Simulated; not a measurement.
# C2H4BClO: single points with varied inputs, part 2 of 2

Gaussian basis; the settings change from run to run. Earlier steps stand in the parts before.

### 7 RPBE/aug-cc-pVTZ

Set apart from the defaults: unrestricted orbitals, atoms shaken by 0.08 Å, finite nuclei.

The input, in.yaml:

```yaml
crystal:
  periodic: [false, false, false]
  atoms:
    - {symbol: O, position_ang: [-2.236720, 0.213049, 0.265920]}
    - {symbol: C, position_ang: [-1.277855, -0.460247, 0.258999]}
    - {symbol: C, position_ang: [0.123131, 0.071094, 0.610996]}
    - {symbol: B, position_ang: [0.895250, 0.192933, -0.634583]}
    - {symbol: Cl, position_ang: [2.062367, 1.456173, -0.803552]}
    - {symbol: H, position_ang: [-1.237127, -1.430718, -0.009637]}
    - {symbol: H, position_ang: [0.634674, -0.575518, 1.181233]}
    - {symbol: H, position_ang: [-0.037502, 1.005018, 1.038615]}
    - {symbol: H, position_ang: [1.031494, -0.651634, -1.504248]}
basis:
  gaussian: {orbitals: aug-cc-pVTZ, nuclear_model: gaussian}
magnetization: {spin_polarized: true, initial_magnetization: 0}
hamiltonian: {xc: {name: RPBE}}
output: {forces: true}
```

Launch:

```bash
> dft run in.yaml --threads 2 --pin off --events-out ev --progress --plain --max-ram 4352MiB
```

Standard output, cut to the lines that bear on the results:

```text
Functional definition: RPBE
  name "RPBE"
  cite "Hammer, Hansen & Nørskov, Phys. Rev. B 59, 7413 (1999) doi:10.1103/PhysRevB.59.7413"
  cite "Perdew, Burke & Ernzerhof, Phys. Rev. Lett. 77, 3865 (1996) doi:10.1103/PhysRevLett.77.3865"
[...]
1448 factors; their error is unknown
[...]
mean field -17386.19772517 eV, -638.9309816120 hartree, gradient 1.8e-5 eV, S^2 0.000000; 0 other end points of the search recorded, 0 dependent functions left out
[...]
reference -17386.19778855 eV, -638.9309839409 hartree; 23, 23 occupied and 303, 303 virtual orbitals, 1448 factors
Total energy: -17386.19778855 eV, -638.9309839409 hartree
Atom 0 at    -2.236720     0.213049     0.265920 Å, force    -3.535376     2.142315    -0.056819 eV/Å
Atom 1 at    -1.277855    -0.460247     0.258999 Å, force     3.686760     1.500946     1.364902 eV/Å
Atom 2 at     0.123131     0.071094     0.610996 Å, force    -3.965313     1.189359    -1.583781 eV/Å
Atom 3 at     0.895250     0.192933    -0.634583 Å, force     2.075863    -0.979620    -2.372263 eV/Å
Atom 4 at     2.062367     1.456173    -0.803552 Å, force     0.672939     1.094261    -0.274113 eV/Å
Atom 5 at    -1.237127    -1.430718    -0.009637 Å, force    -0.394928    -4.274143    -1.245729 eV/Å
Atom 6 at     0.634674    -0.575518     1.181233 Å, force     1.934552    -2.737312     2.590364 eV/Å
Atom 7 at    -0.037502     1.005018     1.038615 Å, force     0.045717     1.881151     1.364122 eV/Å
Atom 8 at     1.031494    -0.651634    -1.504248 Å, force    -0.520214     0.183043     0.213316 eV/Å
Dipole moment:     0.257568    -0.336176     0.142905 e Å
```

It took 11 s on 2 threads of Arm Neoverse V2, shared host; peak memory 0.61 GiB.

Largest force 4.469 eV/Å, dipole 2.15 D, ⟨S²⟩ 0.000.

### 8 B2GP-PLYP/STO-3G

This run has atoms shaken by 0.08 Å, finite nuclei.

The input, in.yaml:

```yaml
crystal:
  periodic: [false, false, false]
  atoms:
    - {symbol: O, position_ang: [-2.209782, 0.130050, 0.455533]}
    - {symbol: C, position_ang: [-1.246213, -0.490038, 0.188180]}
    - {symbol: C, position_ang: [-0.018878, 0.306767, 0.590003]}
    - {symbol: B, position_ang: [1.032025, 0.254780, -0.734069]}
    - {symbol: Cl, position_ang: [2.207902, 1.468026, -1.026509]}
    - {symbol: H, position_ang: [-1.220652, -1.407798, -0.247908]}
    - {symbol: H, position_ang: [0.644518, -0.711319, 1.088875]}
    - {symbol: H, position_ang: [0.000356, 1.017909, 1.006799]}
    - {symbol: H, position_ang: [1.048988, -0.605385, -1.697938]}
basis:
  gaussian: {orbitals: STO-3G, nuclear_model: gaussian}
hamiltonian: {xc: {name: B2GP-PLYP}}
output: {forces: true}
```

The command is unchanged.

Standard output, cut to the lines that bear on the results:

```text
Functional definition: B2GP-PLYP
  name "B2GP-PLYP"
  cite "Karton, Tarnopolsky, Lamère, Schatz & Martin, J. Phys. Chem. A 112, 12868 (2008) doi:10.1021/jp801805p"
  cite "Becke, Phys. Rev. A 38, 3098 (1988) doi:10.1103/PhysRevA.38.3098"
  cite "Lee, Yang & Parr, Phys. Rev. B 37, 785 (1988) doi:10.1103/PhysRevB.37.785"
[...]
432 factors; integrals over basis functions are off by at most 5.5e-5 eV
[...]
mean field -17163.79845540 eV, -630.7579591957 hartree, gradient 4.0e-6 eV, S^2 0.000000; 0 other end points of the search recorded, 0 dependent functions left out
9 core orbitals not correlated: weight in the atoms' cores, before any rotation towards them, 1.000 or more for the frozen orbitals, at most 0.000 for the correlated occupied ones
reference -17163.79853535 eV, -630.7579621336 hartree; 14, 14 occupied and 10, 10 virtual orbitals, 432 factors
second order -6.81512516 eV of doubles, -0.00000000 eV of singles
[...]
Total energy: -17166.25198041 eV, -630.8481245764 hartree
Atom 0 at    -2.209782     0.130050     0.455533 Å, force    -9.463248     3.088057     1.242120 eV/Å
Atom 1 at    -1.246213    -0.490038     0.188180 Å, force     4.479697     3.575958     1.676821 eV/Å
Atom 2 at    -0.018878     0.306767     0.590003 Å, force     8.028616   -28.477964   -15.532752 eV/Å
Atom 3 at     1.032025     0.254780    -0.734069 Å, force    -2.674743    -2.262569    -0.501912 eV/Å
Atom 4 at     2.207902     1.468026    -1.026509 Å, force     1.545435     1.757958     0.017496 eV/Å
Atom 5 at    -1.220652    -1.407798    -0.247908 Å, force     0.841546    -4.609270    -2.155737 eV/Å
Atom 6 at     0.644518    -0.711319     1.088875 Å, force    -1.832222     4.264733    -0.687310 eV/Å
Atom 7 at     0.000356     1.017909     1.006799 Å, force    -0.368412    21.215403    13.229899 eV/Å
Atom 8 at     1.048988    -0.605385    -1.697938 Å, force    -0.556670     1.447695     2.711375 eV/Å
Dipole moment:     0.043425    -0.394877     0.076528 e Å
```

Run time: 1.6 s. Hardware: 2 threads of Arm Neoverse V2, shared host.

Largest force 33.417 eV/Å, dipole 1.94 D.

### 9 PBE0-DH/def2-TZVPP

Set apart from the defaults: the search for lower states set to full.

The input, in.yaml:

```yaml
crystal:
  periodic: [false, false, false]
  atoms:
    - {symbol: O, position_ang: [-2.295929, 0.112016, 0.356354]}
    - {symbol: C, position_ang: [-1.251602, -0.460197, 0.218725]}
    - {symbol: C, position_ang: [0.085622, 0.139131, 0.529831]}
    - {symbol: B, position_ang: [1.012246, 0.230213, -0.722008]}
    - {symbol: Cl, position_ang: [2.168182, 1.521325, -0.878435]}
    - {symbol: H, position_ang: [-1.220175, -1.497976, -0.178323]}
    - {symbol: H, position_ang: [0.618068, -0.582862, 1.174019]}
    - {symbol: H, position_ang: [-0.020492, 1.077405, 1.075354]}
    - {symbol: H, position_ang: [0.992581, -0.585355, -1.592418]}
basis:
  gaussian: {orbitals: def2-TZVPP}
hamiltonian: {xc: {name: PBE0-DH}}
scf: {lower_state_search: full}
output: {forces: true}
```

The command is unchanged.

Standard output, cut to the lines that bear on the results:

```text
Functional definition: PBE0-DH
  name "PBE0-DH"
  cite "Brémond & Adamo, J. Chem. Phys. 135, 024106 (2011) doi:10.1063/1.3604569"
  cite "Perdew, Burke & Ernzerhof, Phys. Rev. Lett. 77, 3865 (1996) doi:10.1103/PhysRevLett.77.3865"
[...]
1338 factors; integrals over basis functions are off by at most 1.1e-3 eV
[...]
mean field -17374.29912766 eV, -638.4937162185 hartree, gradient 8.6e-6 eV, S^2 0.000000; 0 other end points of the search recorded, 0 dependent functions left out
9 core orbitals not correlated: weight in the atoms' cores, before any rotation towards them, 1.000 or more for the frozen orbitals, at most 0.000 for the correlated occupied ones
reference -17374.29914758 eV, -638.4937169506 hartree; 14, 14 occupied and 199, 199 virtual orbitals, 1338 factors
second order -28.16066086 eV of doubles, -0.00000000 eV of singles
[...]
Total energy: -17377.81923019 eV, -638.6230776004 hartree
Atom 0 at    -2.295929     0.112016     0.356354 Å, force     0.235572    -0.136030    -0.029118 eV/Å
Atom 1 at    -1.251602    -0.460197     0.218725 Å, force    -0.099362     0.000373    -0.019690 eV/Å
Atom 2 at     0.085622     0.139131     0.529831 Å, force    -0.015229    -0.010859     0.098496 eV/Å
Atom 3 at     1.012246     0.230213    -0.722008 Å, force     0.019976     0.006522    -0.049296 eV/Å
Atom 4 at     2.168182     1.521325    -0.878435 Å, force    -0.059789    -0.075445     0.013999 eV/Å
Atom 5 at    -1.220175    -1.497976    -0.178323 Å, force    -0.020908     0.179878     0.069350 eV/Å
Atom 6 at     0.618068    -0.582862     1.174019 Å, force    -0.069404     0.097262    -0.080167 eV/Å
Atom 7 at    -0.020492     1.077405     1.075354 Å, force     0.009821    -0.131336    -0.082380 eV/Å
Atom 8 at     0.992581    -0.585355    -1.592418 Å, force    -0.000676     0.069635     0.078806 eV/Å
Dipole moment:     0.416718    -0.302020     0.066023 e Å
```

Run time: 15 s. Hardware: 2 threads of Arm Neoverse V2, shared host; peak memory 0.69 GiB.

Largest force 0.274 eV/Å, dipole 2.49 D.

### 10 HSE06/cc-pVDZ

Options: D3(BJ) dispersion, high accuracy.

in.yaml: that of step 9 with these lines changed.

```diff
@@ -13,5 +13,5 @@
 basis:
-  gaussian: {orbitals: def2-TZVPP}
-hamiltonian: {xc: {name: PBE0-DH}}
-scf: {lower_state_search: full}
+  gaussian: {orbitals: cc-pVDZ}
+hamiltonian: {xc: {name: HSE06}, dispersion: d3bj}
+accuracy: high
 output: {forces: true}
```

Launched as before.

Standard output, cut to the lines that bear on the results:

```text
Functional definition: HSE06
  name "HSE06"
  cite "Heyd, Scuseria & Ernzerhof, J. Chem. Phys. 118, 8207 (2003) doi:10.1063/1.1564060"
  cite "Krukau, Vydrov, Izmaylov & Scuseria, J. Chem. Phys. 125, 224106 (2006) doi:10.1063/1.2404663"
  cite "Heyd & Scuseria, J. Chem. Phys. 120, 7274 (2004) doi:10.1063/1.1668634"
  cite "Ernzerhof & Perdew, J. Chem. Phys. 109, 3313 (1998) doi:10.1063/1.476928"
  cite "Perdew, Burke & Ernzerhof, Phys. Rev. Lett. 77, 3865 (1996) doi:10.1103/PhysRevLett.77.3865"
  parent pbe
[...]
  # The whole range is PBE's own exchange, as in plane waves. The composition of these papers is wPBEh.
[...]
2211 factors; integrals over basis functions are off by at most 4.1e-9 eV
102 factors; integrals over basis functions are off by at most 1.8e-9 eV
[...]
Total energy: -17375.99994541 eV, -638.5562201179 hartree
Atom 0 at    -2.295929     0.112016     0.356354 Å, force    -0.460160     0.267081     0.082441 eV/Å
Atom 1 at    -1.251602    -0.460197     0.218725 Å, force     0.211159    -0.015193     0.006504 eV/Å
Atom 2 at     0.085622     0.139131     0.529831 Å, force     0.005940    -0.060874    -0.182947 eV/Å
Atom 3 at     1.012246     0.230213    -0.722008 Å, force    -0.137796    -0.044945     0.175070 eV/Å
Atom 4 at     2.168182     1.521325    -0.878435 Å, force     0.227608     0.250850    -0.038174 eV/Å
Atom 5 at    -1.220175    -1.497976    -0.178323 Å, force     0.059551    -0.289469    -0.111382 eV/Å
Atom 6 at     0.618068    -0.582862     1.174019 Å, force     0.138123    -0.159158     0.137121 eV/Å
Atom 7 at    -0.020492     1.077405     1.075354 Å, force    -0.042187     0.249103     0.137454 eV/Å
Atom 8 at     0.992581    -0.585355    -1.592418 Å, force    -0.002239    -0.197395    -0.206087 eV/Å
Dipole moment:     0.359866    -0.277151     0.081889 e Å
```

Wall time 6 s (2 threads of Arm Neoverse V2, shared host).

Largest force 0.538 eV/Å, dipole 2.22 D.

### 11 All runs side by side

```
               level  charge  multiplicity  geometry  functions  energy (eV)   time
  wB97X/ANO-RCC-VTZP       0             3   relaxed        210   -17424.500   34 s
     wB97/def2-mTZVP       1             2   relaxed        115   -17376.446   36 s
rPW86-PBE/cc-pVTZ-DK      -1             2   relaxed        210   -17450.389   16 s
      PBEsol/pcseg-2       0             1   relaxed        210   -17338.920  2.1 s
          PBE0/6-31G       0             1    scaled         57   -17371.167  2.4 s
    RPBE/aug-cc-pVTZ       0             1    shaken        326   -17386.198   11 s
    B2GP-PLYP/STO-3G       0             1    shaken         33   -17166.252  1.6 s
  PBE0-DH/def2-TZVPP       0             1   relaxed        222   -17377.819   15 s
       HSE06/cc-pVDZ       0             1   relaxed         94   -17376.000    6 s
```

### 12 What came out

This closing draws on all 2 parts.

| quantity | value |
| --- | --- |
| runs | 9 |
| quickest | B2GP-PLYP/STO-3G, 1.6 s |
| slowest | wB97/def2-mTZVP, 36 s |
| spread of total energies, same state and geometry | 38.9 eV |
| dipole, same state and geometry | 2.22 to 2.49 D |

**Reading.** wB97/def2-mTZVP took 23 times as long as B2GP-PLYP/STO-3G. The jobs differ in tasks and options as well as level. At the PBE0-D4/def2-TZVP geometry and in the same state, runs without warnings or point charges leave forces up to 0.54 eV/Å (HSE06/cc-pVDZ), against 33.4 eV/Å where the atoms were moved.
